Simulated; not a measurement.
# Al₂O₃: a line through an energy map, part 2 of 2

Aim: follow the energy of Al₂O₃ (Cmc2_1, No. 36; 10 atoms in the cell) along one coordinate, equal normal strain along x and y, with the other held at engineering shear strain xy = −22.5 %.

DFT PBEsol, scalar-relativistic, plane waves, PAW. Earlier steps stand in the parts before.

## Step 10: Grid point (−22.5 %, 11.25 %)

Contents of input.yaml:

```yaml
crystal:
  lattice:
    - [5.7112938537, -3.6220988006, 0.0]
    - [5.0891799922, 2.5299160521, 0.0]
    - [0.0, 0.0, 4.9408654884]
  atoms:
    - { symbol: Al, position: [0.9926472161, 0.6717424886, 0.9311962135] }
    - { symbol: Al, position: [0.3282575114, 0.0073527839, 0.9311962135] }
    - { symbol: Al, position: [0.6717424886, 0.9926472161, 0.4311962135] }
    - { symbol: Al, position: [0.0073527839, 0.3282575114, 0.4311962135] }
    - { symbol: O, position: [0.7811670664, 0.2188329336, 0.4913481659] }
    - { symbol: O, position: [0.8984411295, 0.6588190404, 0.5869997035] }
    - { symbol: O, position: [0.3411809596, 0.1015588705, 0.5869997035] }
    - { symbol: O, position: [0.6588190404, 0.8984411295, 0.0869997035] }
    - { symbol: O, position: [0.1015588705, 0.3411809596, 0.0869997035] }
    - { symbol: O, position: [0.2188329336, 0.7811670664, 0.9913481659] }
basis:
  ecutwfc: 520.0
kpoints:
  mp_grid: { grid: [6, 6, 6] }
hamiltonian:
  xc: pbesol
  pseudopotentials: { kind: paw, paw: { folder: soft_1 } }
scf:
  occupations: { method: gaussian, width: 0.05 }
output:
  forces: true
  stress: true
  eigenvalues: true
```

The run is started by

```sh
$ dft run input.yaml --threads 4 --pin off --max-ram 8192MiB --backend cpu --events-out ev --progress --plain --runs-dir out
```

Standard output, cut to the lines that bear on the results:

```text
[...]
SCF converged after 10 iterations
Free energy (F): -5473.474643 eV
[...]
E sigma→0 (E₀):  -5473.474643 eV
Fermi energy:    2.565815 eV
[...]
--- Forces (eV/Å), atoms counted from 1 ---
  atom   1  Al     2.23197466     0.71399940     0.33645075
  atom   2  Al    -1.00764439    -0.74326069     0.43521843
  atom   3  Al     1.00764439     0.74326069     0.43521843
  atom   4  Al    -2.23197466    -0.71399940     0.33645075
  atom   5  O      0.98294563    -1.09475734    -0.66364659
  atom   6  O      0.01055613     0.20738532     0.26206097
  atom   7  O      0.29964828     0.15994730    -0.37007876
  atom   8  O     -0.29964828    -0.15994730    -0.37007876
[...]
--- Stress (GPa, compression-positive) ---
      -30.556416      10.883989      -0.000000
       10.883999     -18.223389       0.000000
       -0.000000       0.000000      -8.243964
  P = ⅓ Tr σ = -19.0079 GPa (-190.079 kbar)
--- Band table (eV; the first three rows and the last of 80) ---
[...]
```

Wall time 4 s (4 threads of AMD EPYC 9R45 (Zen 5), shared host); peak memory 0.83 GiB.

On the map this point reads 409 meV/atom.

## Step 11: The run at (−22.5 %, 15.00 %)

Edit input.yaml of step 10 so:

```diff
@@ -2,4 +2,4 @@
   lattice:
-    - [5.7112938537, -3.6220988006, 0.0]
-    - [5.0891799922, 2.5299160521, 0.0]
+    - [5.8933243118, -3.7257844442, 0.0]
+    - [5.2712104502, 2.6336016957, 0.0]
     - [0.0, 0.0, 4.9408654884]
```

The run is started by

```sh
$ dft run input.yaml --threads 4 --pin off --max-ram 8192MiB --backend cpu --events-out ev --progress --plain --runs-dir out
```

Standard output, cut to the lines that bear on the results:

```text
Warning: <dir> the record states the generating functional pbe (its physics header spells it `PBE`), which answers neither for hamiltonian.xc's functional nor for the pbesol family's — results may be inconsistent (PPs are generated against a specific XC)
[...]
Warning: RAYON_NUM_THREADS=4 ignored (pool sized by the plan → 4); use --threads N
[...]
Pseudopotentials: kind: paw
Pseudopotential: Al, paw, valence charge 3, recommended cutoff 420 eV (normal), <dir>
Pseudopotential: O, paw, valence charge 6, recommended cutoff 420 eV (normal), <dir>
Functional definition: PBEsol
[...]
Crystal: 10 atoms, lattice volume = 173.721 Å³
Basis set: ecut = 520 eV, 4655 PW (Γ), exchange–correlation on 108×90×80 points (8 copies of the dense FFT grid, shifted against one another)
Bands: 34, of which v1, the nominal top of the filled ones, is band 24 counted from 1 (23 counted from 0)
Symmetry: 2 space group operations
Space group: P21 (ITA 4), of the structure as read, at distance tolerance 5.6e-5 Å
k-points: 80 of 216 (time reversal used)
[...]
SCF iter  10: F=-5471.688180 eV  HF=-5471.688180 eV  |F-HF|=6.03e-8  |Δ(HF+E_count)|=   9.37e-7  Δρ=3.10e-6  dr2=3.53e-8  ethr=2.08e-10  ⟨swp⟩=12.5  Hψ=13657  notcnv=0
[...]
SCF converged after 10 iterations
Free energy (F): -5471.688180 eV
[...]
E sigma→0 (E₀):  -5471.688180 eV
Fermi energy:    1.964784 eV
[...]
--- Forces (eV/Å), atoms counted from 1 ---
  atom   1  Al     1.94088441     0.27758569     0.41082674
  atom   2  Al    -1.43575184    -0.35659659     0.39599173
  atom   3  Al     1.43575184     0.35659659     0.39599173
  atom   4  Al    -1.94088441    -0.27758569     0.41082674
  atom   5  O      0.52351456    -1.20704808    -0.70739144
  atom   6  O     -0.18439704     0.04286372     0.05885594
  atom   7  O      0.22160708     0.16316907    -0.15827389
  atom   8  O     -0.22160708    -0.16316907    -0.15827389
[...]
--- Stress (GPa, compression-positive) ---
      -34.933026       8.749496       0.000000
        8.749505     -21.179320      -0.000000
        0.000000      -0.000000      -9.936153
  P = ⅓ Tr σ = -22.0162 GPa (-220.162 kbar)
--- Band table (eV; the first three rows and the last of 80) ---
[...]
```

It took 4.3 s on 4 threads of AMD EPYC 9R45 (Zen 5), shared host; peak memory 0.86 GiB.

Energy on the map's scale: 588 meV/atom.

## Step 12: What came out

What follows sums up all 2 parts.

| equal normal strain along x and y (%) | step | energy (meV/atom) | slope (meV/atom per %) | pressure (GPa) | band gap on the k-mesh (eV) | largest force on an atom (eV/Å) |
| --- | --- | --- | --- | --- | --- | --- |
| −15.00 | 3 | 1670 | −222 | 118 | 4.88 | 19.0 |
| −11.25 | – | 985 | −147 | 74 | 4.81 | 13.0 |
| −7.50 | 5 | 547 | −89 | 42 | 4.60 | 8.6 |
| −3.75 | 6 | 297 | −46 | 20 | 4.28 | 6.1 |
| 0.00 | 7 | 191 | −13 | 4 | 3.83 | 4.6 |
| 3.75 | 8 | 191 | 12 | −7 | 3.32 | 3.6 |
| 7.50 | 9 | 271 | 30 | −14 | 2.77 | 2.9 |
| 11.25 | 10 | 409 | 43 | −19 | 2.20 | 2.4 |
| 15.00 | 11 | 588 | 52 | −22 | 1.65 | 2.0 |

Energies count from the relaxed crystal. Rows without a step come from runs not printed here or follow by symmetry. Slopes come from the forces (and the stress, where the cell changes), not from differences of energies.

```csv
run,outcome
"step 4, run with n_extra_bands 16, preconditioner kerker_dos, ecutwfc left out (against step 3)",+1.8 meV/atom
```

What this shows: Along the line the energy is lowest at 0.00 %, 191 meV/atom from the zero. Energies and slopes round the minimum, fitted together, put the minimum at 1.800 %, with a curvature of about 6.6 meV/atom per %². Divided by the reference volume, that is a stiffness of about 800 GPa for this pattern of strain, with the ions clamped. The highest point computed, at −15.00 %, lies 1480 meV/atom above the lowest. This is one cut through a surface in two coordinates; the map's lowest point lies off it. Where forces pass 15 eV/Å atoms stand far too close, the PAW spheres overlap strongly and those numbers are rough.

The gaps are Kohn-Sham values of a semilocal functional, not quasiparticle or optical gaps. Such gaps usually fall short of the measured ones.
